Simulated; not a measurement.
**A point defect in KBr: Fe on a K site**

Aim: make an Fe on a K site in a supercell of 32 atoms of KBr, relax it, in the charges +1, 0, -1, and find its formation energy, moment and surroundings.

Computed with an electronic-structure code (DFT PBE, scalar-relativistic, plane waves, PAW, unless a step's input says otherwise).

2 further runs of the same task are left out: 2 set aside as unsound or not needed.

## Step 1: The system as given

Symmetry: Fm-3m, No. 225, cubic system. The conventional cell has a = 6.700 Å, b = 6.700 Å, c = 6.700 Å, α = 90.00°, β = 90.00°, γ = 90.00°. K (site symmetry m-3m) has 6 Br at 3.35 Å as nearest neighbours. Around Br (site symmetry m-3m) lie 6 K at 3.35 Å.

Structure file:

```cif
data_structure
_symmetry_space_group_name_H-M 'Fm-3m'
_symmetry_Int_Tables_number 225
_cell_length_a 6.6999
_cell_length_b 6.6999
_cell_length_c 6.6999
_cell_angle_alpha 90.000
_cell_angle_beta 90.000
_cell_angle_gamma 90.000
_cell_volume 300.75
loop_
_atom_site_label
_atom_site_type_symbol
_atom_site_symmetry_multiplicity
_atom_site_Wyckoff_symbol
_atom_site_fract_x
_atom_site_fract_y
_atom_site_fract_z
_atom_site_occupancy
K1 K 4 a 0.00000 0.00000 0.00000 1
Br1 Br 4 b 0.50000 0.00000 0.00000 1
```

It goes back to an entry of the Materials Project.

This cell was relaxed beforehand with the same method: volume 37.59 Å³/atom, gap on the mesh 4.32 eV.

The host's static dielectric tensor, from an earlier linear-response run, has a mean of 5.66.


## Step 2: Making the defect

The atom at (0.250, 0.500, 0.250) of the supercell is replaced. The other atoms start on their ideal sites. Its neighbours are 6 Br at 3.35 Å.

## Step 3: Relaxing the defect, charge 0

The input, input.yaml:

```yaml
crystal:
  lattice:
    - [-6.6999344334, -6.6999344334, 6.6999344334]
    - [6.6999344334, 6.6999344334, 6.6999344334]
    - [-6.6999344334, 6.6999344334, -6.6999344334]
  atoms:
    - { symbol: Fe, position: [0.25, 0.5, 0.25], spin: 4.0 }
    - { symbol: K, position: [0.5, 0.5, 0.0] }
    - { symbol: K, position: [0.25, 0.75, 0.0] }
    - { symbol: K, position: [0.75, 0.5, 0.75] }
    - { symbol: K, position: [0.5, 0.75, 0.75] }
    - { symbol: K, position: [0.25, 0.0, 0.75] }
    - { symbol: K, position: [0.0, 0.5, 0.5] }
    - { symbol: K, position: [0.75, 0.75, 0.5] }
    - { symbol: K, position: [0.5, 0.0, 0.5] }
    - { symbol: K, position: [0.25, 0.25, 0.5] }
    - { symbol: K, position: [0.0, 0.75, 0.25] }
    - { symbol: K, position: [0.75, 0.0, 0.25] }
    - { symbol: K, position: [0.5, 0.25, 0.25] }
    - { symbol: K, position: [0.0, 0.0, 0.0] }
    - { symbol: K, position: [0.75, 0.25, 0.0] }
    - { symbol: K, position: [0.0, 0.25, 0.75] }
    - { symbol: Br, position: [0.0, 0.5, 0.0] }
    - { symbol: Br, position: [0.25, 0.5, 0.75] }
    - { symbol: Br, position: [0.0, 0.75, 0.75] }
    - { symbol: Br, position: [0.5, 0.5, 0.5] }
    - { symbol: Br, position: [0.25, 0.75, 0.5] }
    - { symbol: Br, position: [0.0, 0.0, 0.5] }
    - { symbol: Br, position: [0.75, 0.5, 0.25] }
    - { symbol: Br, position: [0.5, 0.75, 0.25] }
    - { symbol: Br, position: [0.25, 0.0, 0.25] }
    - { symbol: Br, position: [0.0, 0.25, 0.25] }
    - { symbol: Br, position: [0.75, 0.75, 0.0] }
    - { symbol: Br, position: [0.5, 0.0, 0.0] }
    - { symbol: Br, position: [0.25, 0.25, 0.0] }
    - { symbol: Br, position: [0.75, 0.0, 0.75] }
    - { symbol: Br, position: [0.5, 0.25, 0.75] }
    - { symbol: Br, position: [0.75, 0.25, 0.5] }
  host:
    lattice:
      - [0.0, 3.3499672167, 3.3499672167]
      - [3.3499672167, 0.0, 3.3499672167]
      - [3.3499672167, 3.3499672167, 0.0]
    atoms:
      - { symbol: K, position: [0.0, 0.0, 0.0] }
      - { symbol: Br, position: [0.5, 0.5, 0.5] }
basis:
  ecutwfc: 420
  xc_grid: 2
kpoints:
  mp_grid: { grid: [2, 2, 2], shift: [0.5, 0.5, 0.5] }
hamiltonian:
  xc: pbe
scf:
  occupations: { method: gaussian, width: 0.01 }
output:
  forces: true
  stress: false
  eigenvalues: true
  populations: true
  charged_corrections:
    defect_position: [0.25, 0.5, 0.25]
    epsilon: [[5.6559, 0.0, 0.0], [0.0, 5.6559, 0.0], [0.0, 0.0, 5.6559]]
magnetization:
  spin_polarized: true
relax:
  adjacent_minimum: "off"
  f_tol: 0.025
  max_steps: 45
```

The run is started by

```sh
dft run input.yaml --threads 4 --pin off --max-ram 6144MiB --backend cpu --events-out ev --progress --plain --runs-dir out
```

The log of the run (excerpt; [...] marks lines left out):

```text
Warning: RAYON_NUM_THREADS=4 ignored (pool sized by the plan → 4); use --threads N
[...]
Pseudopotentials: kind: paw
Pseudopotential: Fe, paw, valence charge 16, recommended cutoff 420 eV (normal), Fe.paw
Pseudopotential: K, paw, valence charge 9, recommended cutoff 420 eV (normal), K.paw
Pseudopotential: Br, paw, valence charge 7, recommended cutoff 420 eV (normal), Br.paw
Functional definition: PBE
[...]
Crystal: 32 atoms, lattice volume = 1203.017 Å³
Basis set: ecut = 420 eV, 23455 PW (Γ), exchange–correlation on 160×160×160 points (8 copies of the dense FFT grid, shifted against one another)
Bands: 166, of which v1, the nominal top of the filled ones, is band 132 counted from 1 (131 counted from 0)
Symmetry: 48 space group operations
Space group: Im-3m (ITA 229), of the structure as read, at distance tolerance 1.1e-4 Å
Magnetic group: BNS 229.140 (UNI 1642), of the structure as read, at distance tolerance 1.1e-4 Å
k-points: 2 of 8
[...]
Starting moments: Σ|m| = 4 μB on 1 of 32 sites
[...]
SCF iter   1: F=—  HF=-72139.019113 eV  |F-HF|=—  |Δ(HF+E_count)|=         —  Δρ=2.06e-2 (↑1.83e-2 ↓2.06e-2)  dr2=2.77e1  dr2_m=1.34e-1  M=4.070 μB ∫|m|=4.078 μB  β_m=0.30  ethr=3.10e-3  ⟨swp⟩=7.8  Hψ=2781  notcnv=0  defer=21
[...]
spin=Collinear: Kerker preconditioning applied to the charge; magnetization (m = ρ↑ − ρ↓) channel mixes plain (no charge-response kernel on spin).
[...]
spin=Collinear: Resta preconditioning applied to the charge; magnetization (m = ρ↑ − ρ↓) channel mixes plain (no charge-response kernel on spin).
[...]
relax step   1: F+E_penalty+E_count = -72128.51877085 eV  Δ(F+E_penalty+E_count) = +0.000e0 eV  max|allowed force component| = 3.465e-1 eV/Å  Δτ_max = 0.0000 Å  (17 SCF iters, dr2 threshold 1.56e-5 eV, accepted)
[...]
Starting moments: Σ|m| = 4 μB on 1 of 32 sites; this step starts from the density that it was given
[...]
spin=Collinear: Kerker preconditioning applied to the charge; magnetization (m = ρ↑ − ρ↓) channel mixes plain (no charge-response kernel on spin).
[...]
SCF iter   7: F=—  HF=-72128.734456 eV  |F-HF|=—  |Δ(HF+E_count)|=   4.26e-5  Δρ=1.05e-4 (↑2.90e-5 ↓1.05e-4)  dr2=2.59e-4  dr2_m=2.31e-5  M=3.443 μB ∫|m|=3.489 μB  β_m=0.97  ethr=1.64e-7  ⟨swp⟩=3.0  Hψ=1228  notcnv=0  defer=115
```

## Step 4: The log goes on: Fe on a K site (a), charge +0, atoms relaxed at the host's cell

The log, continued (excerpt; [...] marks lines left out):

```text
SCF iter   8: F=—  HF=-72128.734452 eV  |F-HF|=—  |Δ(HF+E_count)|=   4.64e-6  Δρ=1.99e-5 (↑1.01e-5 ↓1.99e-5)  dr2=2.51e-5  dr2_m=7.58e-7  M=3.443 μB ∫|m|=3.489 μB  β_m=0.99  ethr=9.84e-8  ⟨swp⟩=2.0  Hψ=1195  notcnv=0  defer=115
[...]
relax step   2: F+E_penalty+E_count = -72128.73444574 eV  Δ(F+E_penalty+E_count) = -2.157e-1 eV  max|allowed force component| = 2.611e-1 eV/Å  Δτ_max = 0.1156 Å  (13 SCF iters, dr2 threshold 7.50e-6 eV, accepted)
[...]
relax step   5: F+E_penalty+E_count = -72129.04602089 eV  Δ(F+E_penalty+E_count) = -2.494e-2 eV  max|allowed force component| = 1.881e-2 eV/Å  Δτ_max = 0.0615 Å  (9 SCF iters, dr2 threshold 4.24e-6 eV, accepted)
[...]
relax step   6: F+E_penalty+E_count = -72129.04602365 eV  Δ(F+E_penalty+E_count) = -2.763e-6 eV  max|allowed force component| = 1.849e-2 eV/Å  Δτ_max = 0.0000 Å  (5 SCF iters, accepted)
SCF converged after 5 iterations
Magnetization: 3.0900 μB (133.0450 up, 129.9550 down)
Absolute magnetization: 3.1733 μB (∫|ρ↑−ρ↓|, with the PAW one-centre terms)
Spin contamination: 0.0357 ħ² per cell (⟨S²⟩ above its minimum at these occupations)
[...]
Free energy (F): -72129.046024 eV
[...]
E sigma→0 (E₀):  -72129.041848 eV
Entropy (-TS):   -0.008351 eV (-0.261 meV/atom)
Fermi energy:    5.255060 eV
[...]
--- Forces (eV/Å), atoms counted from 1 ---
  atom   1  Fe     0.00000000    -0.00000000     0.00000000
  atom   2  K     -0.00000000     0.00014534    -0.00014534
  atom   3  K     -0.00014534    -0.00000000    -0.00014534
  atom   4  K     -0.00000000     0.00000000    -0.00000000
  atom   5  K      0.00014534    -0.00014534    -0.00000000
  atom   6  K      0.00000000     0.00000000    -0.00000000
  atom   7  K      0.00000000    -0.00014534     0.00014534
  atom   8  K      0.00014534    -0.00000000    -0.00014534
[...]
--- Band table (eV) ---
```

## Step 5: The log goes on: Fe on a K site (a), charge +0, atoms relaxed at the host's cell

The log, continued (excerpt; [...] marks lines left out):

```text
[...]
--- Relaxed structure (6 steps of the walk, 6 accepted, 0 SCFs on fresh bases) ---
  F+E_penalty+E_count = -72129.04602365 eV   max|allowed force component| = 1.849e-2 eV/Å
  atoms:
    - { symbol: Fe, position: [0.25000000000000006, 0.5, 0.25] }
    - { symbol: K, position: [0.49519753691224483, 0.5, 0.004802463087755214] }
    - { symbol: K, position: [0.25, 0.7451975369122449, 0.004802463087755227] }
    - { symbol: K, position: [0.7500000000000001, 0.5, 0.7500000000000001] }
    - { symbol: K, position: [0.4951975369122448, 0.7451975369122449, 0.7403950738244897] }
    - { symbol: K, position: [0.24999999999999994, 0.0, 0.75] }
    - { symbol: K, position: [0.004802463087755214, 0.5, 0.49519753691224483] }
    - { symbol: K, position: [0.7403950738244897, 0.7451975369122449, 0.4951975369122448] }
[...]
     4      K      8.2884     0.0012
     5      K      8.2709     0.0070
     6      K      8.2884     0.0012
     7      K      8.2884     0.0012
     8      K      8.2884     0.0012
     9      K      8.2884     0.0012
    10      K      8.2884     0.0012
    11      K      8.2709     0.0070
    12      K      8.2884     0.0012
    13      K      8.2884     0.0012
    14      K      8.2884     0.0012
    15      K      8.2884     0.0012
    16     Br      7.6192     0.0125
    17     Br      7.6672     0.0004
    18     Br      7.6689     0.0008
    19     Br      7.6192     0.0125
    20     Br      7.6192     0.0125
    21     Br      7.6689     0.0008
    22     Br      7.6672     0.0004
    23     Br      7.6192     0.0125
    24     Br      7.6672     0.0004
    25     Br      7.6192     0.0125
    26     Br      7.6689     0.0008
    27     Br      7.6689     0.0008
    28     Br      7.6192     0.0125
    29     Br      7.6672     0.0004
    30     Br      7.6689     0.0008
    31     Br      7.6689     0.0008
  spilling = 0.003605 (of n_electrons = 263.000000)
```

Wall time 2.2 min (4 threads of an x86-64 CPU, shared host); peak memory 3.4 GiB.

The steps of the relaxation:

```tsv
step	energy from step 1 (eV/cell)	largest force component (eV/Å)
1	0.0000	0.3465
2	-0.2157	0.2611
3	-0.4736	0.1411
4	-0.5023	0.1204
5	-0.5272	0.0188
6	-0.5273	0.0185
```

Step 1 is the start. Step 6 solves the same geometry again.

The largest move, 0.44 Å, is shared by several atoms, Br20 among them.

Total moment 3.09 μB. The largest moments inside atomic spheres (μB): Fe1 (2.92).

## Step 6: Charge state +1


The input, input.yaml:

```yaml
crystal:
  lattice:
    - [-6.6999344334, -6.6999344334, 6.6999344334]
    - [6.6999344334, 6.6999344334, 6.6999344334]
    - [-6.6999344334, 6.6999344334, -6.6999344334]
  atoms:
    - { symbol: Fe, position: [0.25, 0.5, 0.25], spin: 4.0 }
    - { symbol: K, position: [0.4951975369, 0.5, 0.0048024631] }
    - { symbol: K, position: [0.25, 0.7451975369, 0.0048024631] }
    - { symbol: K, position: [0.75, 0.5, 0.75] }
    - { symbol: K, position: [0.4951975369, 0.7451975369, 0.7403950738] }
    - { symbol: K, position: [0.25, 0.0, 0.75] }
    - { symbol: K, position: [0.0048024631, 0.5, 0.4951975369] }
    - { symbol: K, position: [0.7403950738, 0.7451975369, 0.4951975369] }
    - { symbol: K, position: [0.4951975369, -0.0096049262, 0.4951975369] }
    - { symbol: K, position: [0.25, 0.2548024631, 0.4951975369] }
    - { symbol: K, position: [0.0048024631, 0.7451975369, 0.25] }
    - { symbol: K, position: [0.75, 0.0, 0.25] }
    - { symbol: K, position: [0.4951975369, 0.2548024631, 0.25] }
    - { symbol: K, position: [0.0048024631, 0.0096049262, 0.0048024631] }
    - { symbol: K, position: [0.7596049262, 0.2548024631, 0.0048024631] }
    - { symbol: K, position: [0.0048024631, 0.2548024631, 0.7596049262] }
    - { symbol: Br, position: [0.0331335322, 0.5, 0.0331335322] }
    - { symbol: Br, position: [0.25, 0.5, 0.75] }
    - { symbol: Br, position: [0.0, 0.75, 0.75] }
    - { symbol: Br, position: [0.4668664678, 0.5, 0.4668664678] }
    - { symbol: Br, position: [0.25, 0.7168664678, 0.4668664678] }
    - { symbol: Br, position: [0.0, 0.0, 0.5] }
    - { symbol: Br, position: [0.75, 0.5, 0.25] }
    - { symbol: Br, position: [0.4668664678, 0.7168664678, 0.25] }
    - { symbol: Br, position: [0.25, 0.0, 0.25] }
    - { symbol: Br, position: [0.0331335322, 0.2831335322, 0.25] }
    - { symbol: Br, position: [0.75, 0.75, 0.0] }
    - { symbol: Br, position: [0.5, 0.0, 0.0] }
    - { symbol: Br, position: [0.25, 0.2831335322, 0.0331335322] }
    - { symbol: Br, position: [0.75, 0.0, 0.75] }
    - { symbol: Br, position: [0.5, 0.25, 0.75] }
    - { symbol: Br, position: [0.75, 0.25, 0.5] }
  host:
    lattice:
      - [0.0, 3.3499672167, 3.3499672167]
      - [3.3499672167, 0.0, 3.3499672167]
      - [3.3499672167, 3.3499672167, 0.0]
    atoms:
      - { symbol: K, position: [0.0, 0.0, 0.0] }
      - { symbol: Br, position: [0.5, 0.5, 0.5] }
total_charge: 1
basis:
  ecutwfc: 420
  xc_grid: 2
kpoints:
  mp_grid: { grid: [2, 2, 2], shift: [0.5, 0.5, 0.5] }
hamiltonian:
  xc: pbe
scf:
  occupations: { method: gaussian, width: 0.01 }
output:
  forces: true
  stress: false
  eigenvalues: true
  populations: true
  charged_corrections:
    defect_position: [0.25, 0.5, 0.25]
    epsilon: [[5.6559, 0.0, 0.0], [0.0, 5.6559, 0.0], [0.0, 0.0, 5.6559]]
magnetization:
  spin_polarized: true
relax:
  adjacent_minimum: "off"
  f_tol: 0.025
  max_steps: 45
```

The run is started by

```sh
dft run input.yaml --threads 4 --pin off --max-ram 6144MiB --backend cpu --events-out ev --progress --plain --runs-dir out
```

The log of the run (excerpt; [...] marks lines left out):

```text
Warning: RAYON_NUM_THREADS=4 ignored (pool sized by the plan → 4); use --threads N
[...]
[... 5 set-up lines as earlier in the session ...]
[...]
Crystal: 32 atoms, lattice volume = 1203.017 Å³
Basis set: ecut = 420 eV, 23455 PW (Γ), exchange–correlation on 160×160×160 points (8 copies of the dense FFT grid, shifted against one another)
Bands: 165, of which v1, the nominal top of the filled ones, is band 131 counted from 1 (130 counted from 0)
[... 2 set-up lines as earlier in the session ...]
[...]
relax step   3: F+E_penalty+E_count = -72133.28085871 eV  Δ(F+E_penalty+E_count) = -3.294e-2 eV  max|allowed force component| = 5.025e-2 eV/Å  Δτ_max = 0.0688 Å  (7 SCF iters, dr2 threshold 2.37e-6 eV, accepted)
[...]
relax step   4: F+E_penalty+E_count = -72133.28283608 eV  Δ(F+E_penalty+E_count) = -1.977e-3 eV  max|allowed force component| = 1.782e-3 eV/Å  Δτ_max = 0.0138 Å  (7 SCF iters, accepted)
SCF converged after 7 iterations
Magnetization: 4.0000 μB (133.0000 up, 129.0000 down)
Absolute magnetization: 4.0530 μB (∫|ρ↑−ρ↓|, with the PAW one-centre terms)
Spin contamination: 0.0126 ħ² per cell (⟨S²⟩ above its minimum at these occupations)
[...]
Free energy (F): -72133.282836 eV
[...]
E sigma→0 (E₀):  -72133.279004 eV
Entropy (-TS):   -0.007664 eV (-0.240 meV/atom)
Fermi energy:    3.171453 eV
[...]
--- Forces (eV/Å), atoms counted from 1 ---
  atom   1  Fe     0.00000000     0.00000000    -0.00000000
  atom   2  K     -0.00000000    -0.00047071     0.00047071
  atom   3  K      0.00047071    -0.00000000     0.00047071
  atom   4  K     -0.00000000    -0.00000000     0.00000000
```

[end of part 1 of 2]
